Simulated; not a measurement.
# CH₆GaN: single points with varied inputs

Aim: run CH₆GaN under a spread of inputs, and see what each costs and gives.

Computed with an electronic-structure code, Gaussian basis. Level: the settings change from run to run.

### Step 1. The relaxed structure

An earlier PBE0-D4 in a triple-zeta def2 set relaxation fixed the geometry.

SMILES `C[NH][GaH2]`, 9 atoms, charge 0, spin multiplicity 1.

Atoms are counted from 1 here; the program's logs count them from 0.

Bond lengths: C1–N2 1.443 Å, C1–H4 1.093 Å, C1–H5 1.097 Å, C1–H6 1.097 Å, N2–Ga3 1.815 Å, N2–H7 1.008 Å, Ga3–H8 1.561 Å, Ga3–H9 1.562 Å. Angles: N2–C1–H4 109.8°, N2–C1–H5 112.4°, N2–C1–H6 112.4°, H4–C1–H5 107.2°, H4–C1–H6 107.2°, H5–C1–H6 107.6°, C1–N2–Ga3 127.7°, C1–N2–H7 113.1°, Ga3–N2–H7 119.2°, N2–Ga3–H8 116.6°, N2–Ga3–H9 116.0°, H8–Ga3–H9 127.3°.

### Step 2. revPBE0/cc-pVDZ

Set apart from the defaults: coordinates scaled by 0.96, density fitting with def2-universal-jkfit, D3(BJ) dispersion.

in.yaml

```yaml
crystal:
  periodic: [false, false, false]
  atoms:
    - {symbol: C, position_ang: [-0.405796, 0.953792, -0.656095]}
    - {symbol: N, position_ang: [0.433232, -0.095728, -0.318526]}
    - {symbol: Ga, position_ang: [0.285089, -1.186800, 1.031471]}
    - {symbol: H, position_ang: [-1.189443, 1.019354, 0.037873]}
    - {symbol: H, position_ang: [-0.840891, 0.829337, -1.607182]}
    - {symbol: H, position_ang: [0.091902, 1.882075, -0.653356]}
    - {symbol: H, position_ang: [1.175666, -0.200003, -0.930199]}
    - {symbol: H, position_ang: [1.341441, -2.241503, 1.162134]}
    - {symbol: H, position_ang: [-0.891190, -0.960536, 1.933870]}
basis:
  gaussian: {orbitals: cc-pVDZ, fitting: {mean_field: def2-universal-jkfit}}
hamiltonian: {xc: {name: revPBE0}, dispersion: d3bj}
output: {forces: true}
```

The run is started by

```
dft run in.yaml --threads 4 --pin off --events-out ev --progress --plain --max-ram 10444MiB
```

Standard output:

```text
Functional definition: revPBE0
  name "revPBE0"
  cite "Zhang & Yang, Phys. Rev. Lett. 80, 890 (1998) doi:10.1103/PhysRevLett.80.890"
  cite "Adamo & Barone, J. Chem. Phys. 110, 6158 (1999) doi:10.1063/1.478522"
  cite "Perdew, Burke & Ernzerhof, Phys. Rev. Lett. 77, 3865 (1996) doi:10.1103/PhysRevLett.77.3865"
  parameter a = 0.25
  parameter kappa = 1.245
  parameter beta = 0.06672455060314922
  exchange = (1 - a)*pbe_x(kappa = kappa, mu = beta*pi^2/3) + a*exact_x
  correlation = pbe_c(beta = beta)
526 factors; integrals over basis functions are off by at most 3.4e-1 eV
mean field evaluation 1: about -54989.9742 eV, gradient 5.4e1 eV
mean field evaluation 2: about -54970.6384 eV, gradient 9.8e1 eV
mean field evaluation 4: about -54996.5021 eV, gradient 4.7e0 eV
mean field evaluation 8: about -54996.5532 eV, gradient 2.5e-2 eV
mean field -54996.55315647 eV, -2021.0860504977 hartree, gradient 5.9e-5 eV, S^2 0.000000; 0 other end points of the search recorded, 0 dependent functions left out
the calculation of the forces begins
reference -54996.55319439 eV, -2021.0860518913 hartree; 25, 25 occupied and 60, 60 virtual orbitals, 526 factors
Total energy: -54996.86103517 eV, -2021.0973648312 hartree
Atom 0 at    -0.405796     0.953792    -0.656095 Å, force    -0.186005     0.315339    -0.165711 eV/Å
Atom 1 at     0.433232    -0.095728    -0.318526 Å, force    -0.001286    -0.327280     0.363117 eV/Å
Atom 2 at     0.285089    -1.186800     1.031471 Å, force    -0.074103    -0.972764     1.147752 eV/Å
Atom 3 at    -1.189443     1.019354     0.037873 Å, force    -1.594142     0.226743     1.309027 eV/Å
Atom 4 at    -0.840891     0.829337    -1.607182 Å, force    -0.899178    -0.146427    -1.859581 eV/Å
Atom 5 at     0.091902     1.882075    -0.653356 Å, force     0.888029     1.869144    -0.031955 eV/Å
Atom 6 at     1.175666    -0.200003    -0.930199 Å, force     1.951294    -0.307603    -1.570650 eV/Å
Atom 7 at     1.341441    -2.241503     1.162134 Å, force     0.800920    -0.817783     0.118641 eV/Å
Atom 8 at    -0.891190    -0.960536     1.933870 Å, force    -0.885530     0.160631     0.689359 eV/Å
Dipole moment:     0.044938     0.152366    -0.212429 e Å
```

Wall time 0.75 s (4 threads of Arm Neoverse V1, shared host).

Largest force 2.524 eV/Å, dipole 1.27 D.

### Step 3. PBE0/cc-pVTZ-DK

in.yaml

```yaml
crystal:
  periodic: [false, false, false]
  atoms:
    - {symbol: C, position_ang: [-0.422704, 0.993534, -0.683432]}
    - {symbol: N, position_ang: [0.451283, -0.099717, -0.331798]}
    - {symbol: Ga, position_ang: [0.296967, -1.236250, 1.074449]}
    - {symbol: H, position_ang: [-1.239003, 1.061827, 0.039452]}
    - {symbol: H, position_ang: [-0.875928, 0.863893, -1.674148]}
    - {symbol: H, position_ang: [0.095732, 1.960495, -0.680580]}
    - {symbol: H, position_ang: [1.224653, -0.208336, -0.968957]}
    - {symbol: H, position_ang: [1.397334, -2.334898, 1.210557]}
    - {symbol: H, position_ang: [-0.928323, -1.000558, 2.014448]}
basis:
  gaussian: {orbitals: cc-pVTZ-DK}
hamiltonian: {xc: {name: PBE0}}
```

The command is unchanged.

Standard output:

```text
Functional definition: PBE0
  name "PBE0"
  cite "Adamo & Barone, J. Chem. Phys. 110, 6158 (1999) doi:10.1063/1.478522"
  cite "Perdew, Burke & Ernzerhof, Phys. Rev. Lett. 77, 3865 (1996) doi:10.1103/PhysRevLett.77.3865"
  parent pbe
  parameter a = 0.25
  parameter kappa = 0.804
  parameter beta = 0.06672455060314922
  exchange = (1 - a)*pbe_x(kappa = kappa, mu = beta*pi^2/3) + a*exact_x
  correlation = pbe_c(beta = beta)
1126 factors; their error is unknown
mean field evaluation 1: about -55504.2971 eV, gradient 6.3e1 eV
mean field evaluation 2: about -55474.5936 eV, gradient 1.2e2 eV
mean field evaluation 4: about -55512.2244 eV, gradient 7.4e0 eV
mean field evaluation 8: about -55512.3327 eV, gradient 9.1e-2 eV
mean field evaluation 16: about -55512.5514 eV, gradient 6.4e-5 eV
mean field -55512.55138362 eV, -2040.0486355891 hartree, gradient 6.4e-5 eV, S^2 0.000000; 0 other end points of the search recorded, 0 dependent functions left out
reference -55512.55141685 eV, -2040.0486368105 hartree; 25, 25 occupied and 162, 162 virtual orbitals, 1126 factors
Total energy: -55512.55141685 eV, -2040.0486368105 hartree
Relativity: scalar
```

It took 1.6 s on 4 threads of Arm Neoverse V1, shared host.

### Step 4. PBEsol/cc-pVDZ

This run has a grid of angular degree 47, D3(BJ) dispersion.

in.yaml, as its differences from that of step 3:

```diff
@@ -13,3 +13,4 @@
 basis:
-  gaussian: {orbitals: cc-pVTZ-DK}
-hamiltonian: {xc: {name: PBE0}}
+  gaussian: {orbitals: cc-pVDZ, final_grid: {core_spheres: 20, valence_spheres: 16, degree: 47}}
+hamiltonian: {xc: {name: PBEsol}, dispersion: d3bj}
+output: {forces: true}
```

Same command.

Standard output:

```text
Functional definition: PBEsol
  name "PBEsol"
  cite "Perdew et al., Phys. Rev. Lett. 100, 136406 (2008) doi:10.1103/PhysRevLett.100.136406"
  cite "Perdew, Burke & Ernzerhof, Phys. Rev. Lett. 77, 3865 (1996) doi:10.1103/PhysRevLett.77.3865"
  parent pbesol
  exchange = pbesol_x
  correlation = pbesol_c
1104 factors; their error is unknown
mean field evaluation 1: about -54930.2919 eV, gradient 6.5e1 eV
mean field evaluation 2: about -54874.0221 eV, gradient 1.4e2 eV
mean field evaluation 4: about -54939.8921 eV, gradient 1.2e1 eV
mean field evaluation 8: about -54940.2215 eV, gradient 2.8e-1 eV
mean field evaluation 16: about -54940.1943 eV, gradient 1.7e-4 eV
mean field -54940.19427218 eV, -2019.0148997014 hartree, gradient 2.7e-5 eV, S^2 0.000000; 0 other end points of the search recorded, 0 dependent functions left out
the calculation of the forces begins
reference -54940.19431198 eV, -2019.0149011639 hartree; 25, 25 occupied and 60, 60 virtual orbitals, 1104 factors
Total energy: -54940.24625763 eV, -2019.0168101316 hartree
Atom 0 at    -0.422704     0.993534    -0.683432 Å, force     0.314794    -0.380404     0.111869 eV/Å
Atom 1 at     0.451283    -0.099717    -0.331798 Å, force    -0.500037     0.066009     0.417178 eV/Å
Atom 2 at     0.296967    -1.236250     1.074449 Å, force    -0.010162    -0.131082     0.155854 eV/Å
Atom 3 at    -1.239003     1.061827     0.039452 Å, force    -0.474656     0.039841     0.420513 eV/Å
Atom 4 at    -0.875928     0.863893    -1.674148 Å, force    -0.264912    -0.051964    -0.577362 eV/Å
Atom 5 at     0.095732     1.960495    -0.680580 Å, force     0.285884     0.568494    -0.014085 eV/Å
Atom 6 at     1.224653    -0.208336    -0.968957 Å, force     0.650188    -0.103927    -0.521827 eV/Å
Atom 7 at     1.397334    -2.334898     1.210557 Å, force     0.086446    -0.055184    -0.024044 eV/Å
Atom 8 at    -0.928323    -1.000558     2.014448 Å, force    -0.087544     0.048216     0.031904 eV/Å
Dipole moment:     0.040994     0.175870    -0.234493 e Å
```

Run time: 1.4 s. Hardware: 4 threads of Arm Neoverse V1, shared host.

Largest force 0.840 eV/Å, dipole 1.42 D.

### Step 5. B2PLYP/def2-TZVPD

in.yaml, as its differences from that of step 4:

```diff
@@ -13,4 +13,3 @@
 basis:
-  gaussian: {orbitals: cc-pVDZ, final_grid: {core_spheres: 20, valence_spheres: 16, degree: 47}}
-hamiltonian: {xc: {name: PBEsol}, dispersion: d3bj}
-output: {forces: true}
+  gaussian: {orbitals: def2-TZVPD}
+hamiltonian: {xc: {name: B2PLYP}}
```

Launched as before.

Standard output:

```text
Functional definition: B2PLYP
  name "B2PLYP"
  cite "Grimme, J. Chem. Phys. 124, 034108 (2006) doi:10.1063/1.2148954"
  cite "Becke, Phys. Rev. A 38, 3098 (1988) doi:10.1103/PhysRevA.38.3098"
  cite "Lee, Yang & Parr, Phys. Rev. B 37, 785 (1988) doi:10.1103/PhysRevB.37.785"
  parameter a = 0.53
  parameter c = 0.27
  exchange = (1 - a)*b88_x + a*exact_x
  correlation = (1 - c)*lyp_c + c*(mp2_os + mp2_ss)
1274 factors; integrals over basis functions are off by at most 1.1e-3 eV
mean field evaluation 1: about -54980.1125 eV, gradient 5.4e1 eV
mean field evaluation 2: about -54980.1357 eV, gradient 5.4e1 eV
mean field evaluation 4: about -54985.7958 eV, gradient 7.7e0 eV
mean field evaluation 8: about -54985.9248 eV, gradient 4.0e-1 eV
mean field evaluation 16: about -54985.9252 eV, gradient 1.1e-4 eV
mean field -54985.92524191 eV, -2020.6954818416 hartree, gradient 3.8e-6 eV, S^2 0.000000; 0 other end points of the search recorded, 0 dependent functions left out
11 core orbitals not correlated: weight in the atoms' cores, before any rotation towards them, 1.000 or more for the frozen orbitals, at most 0.000 for the correlated occupied ones
reference -54985.92542043 eV, -2020.6954884018 hartree; 14, 14 occupied and 157, 157 virtual orbitals, 1274 factors
second order -20.64717049 eV of doubles, -0.00000000 eV of singles
Total energy: -54991.50015646 eV, -2020.9003561722 hartree
```

It took 3.6 s on 4 threads of Arm Neoverse V1, shared host; peak memory 0.44 GiB.

### Step 6. PBE0-DH/def2-TZVP

Options: a grid of angular degree 11.

in.yaml, as its differences from that of step 5:

```diff
@@ -13,3 +13,3 @@
 basis:
-  gaussian: {orbitals: def2-TZVPD}
-hamiltonian: {xc: {name: B2PLYP}}
+  gaussian: {orbitals: def2-TZVP, final_grid: {core_spheres: 5, valence_spheres: 4, degree: 11}}
+hamiltonian: {xc: {name: PBE0-DH}}
```

The command is unchanged.

Standard output:

```text
Functional definition: PBE0-DH
  name "PBE0-DH"
  cite "Brémond & Adamo, J. Chem. Phys. 135, 024106 (2011) doi:10.1063/1.3604569"
  cite "Perdew, Burke & Ernzerhof, Phys. Rev. Lett. 77, 3865 (1996) doi:10.1103/PhysRevLett.77.3865"
  parameter a = 1/2
  parameter c = 1/8
  exchange = (1 - a)*pbe_x + a*exact_x
  correlation = (1 - c)*pbe_c + c*(mp2_os + mp2_ss)
1015 factors; integrals over basis functions are off by at most 1.3e-3 eV
mean field evaluation 1: about -54982.6299 eV, gradient 5.3e1 eV
mean field evaluation 2: about -54982.6726 eV, gradient 5.2e1 eV
mean field evaluation 4: about -54988.0925 eV, gradient 7.8e0 eV
mean field evaluation 8: about -54988.2263 eV, gradient 4.0e-1 eV
mean field evaluation 16: about -54988.2267 eV, gradient 1.2e-4 eV
mean field -54988.22671594 eV, -2020.7800594519 hartree, gradient 3.4e-6 eV, S^2 0.000000; 0 other end points of the search recorded, 0 dependent functions left out
11 core orbitals not correlated: weight in the atoms' cores, before any rotation towards them, 1.000 or more for the frozen orbitals, at most 0.000 for the correlated occupied ones
reference -54988.22673080 eV, -2020.7800599982 hartree; 14, 14 occupied and 121, 121 virtual orbitals, 1015 factors
second order -20.61604642 eV of doubles, -0.00000000 eV of singles
Total energy: -54990.80373660 eV, -2020.8747632147 hartree
```

Run time: 1.4 s. Hardware: 4 threads of Arm Neoverse V1, shared host.

(Part 1 of 2 ends here.)
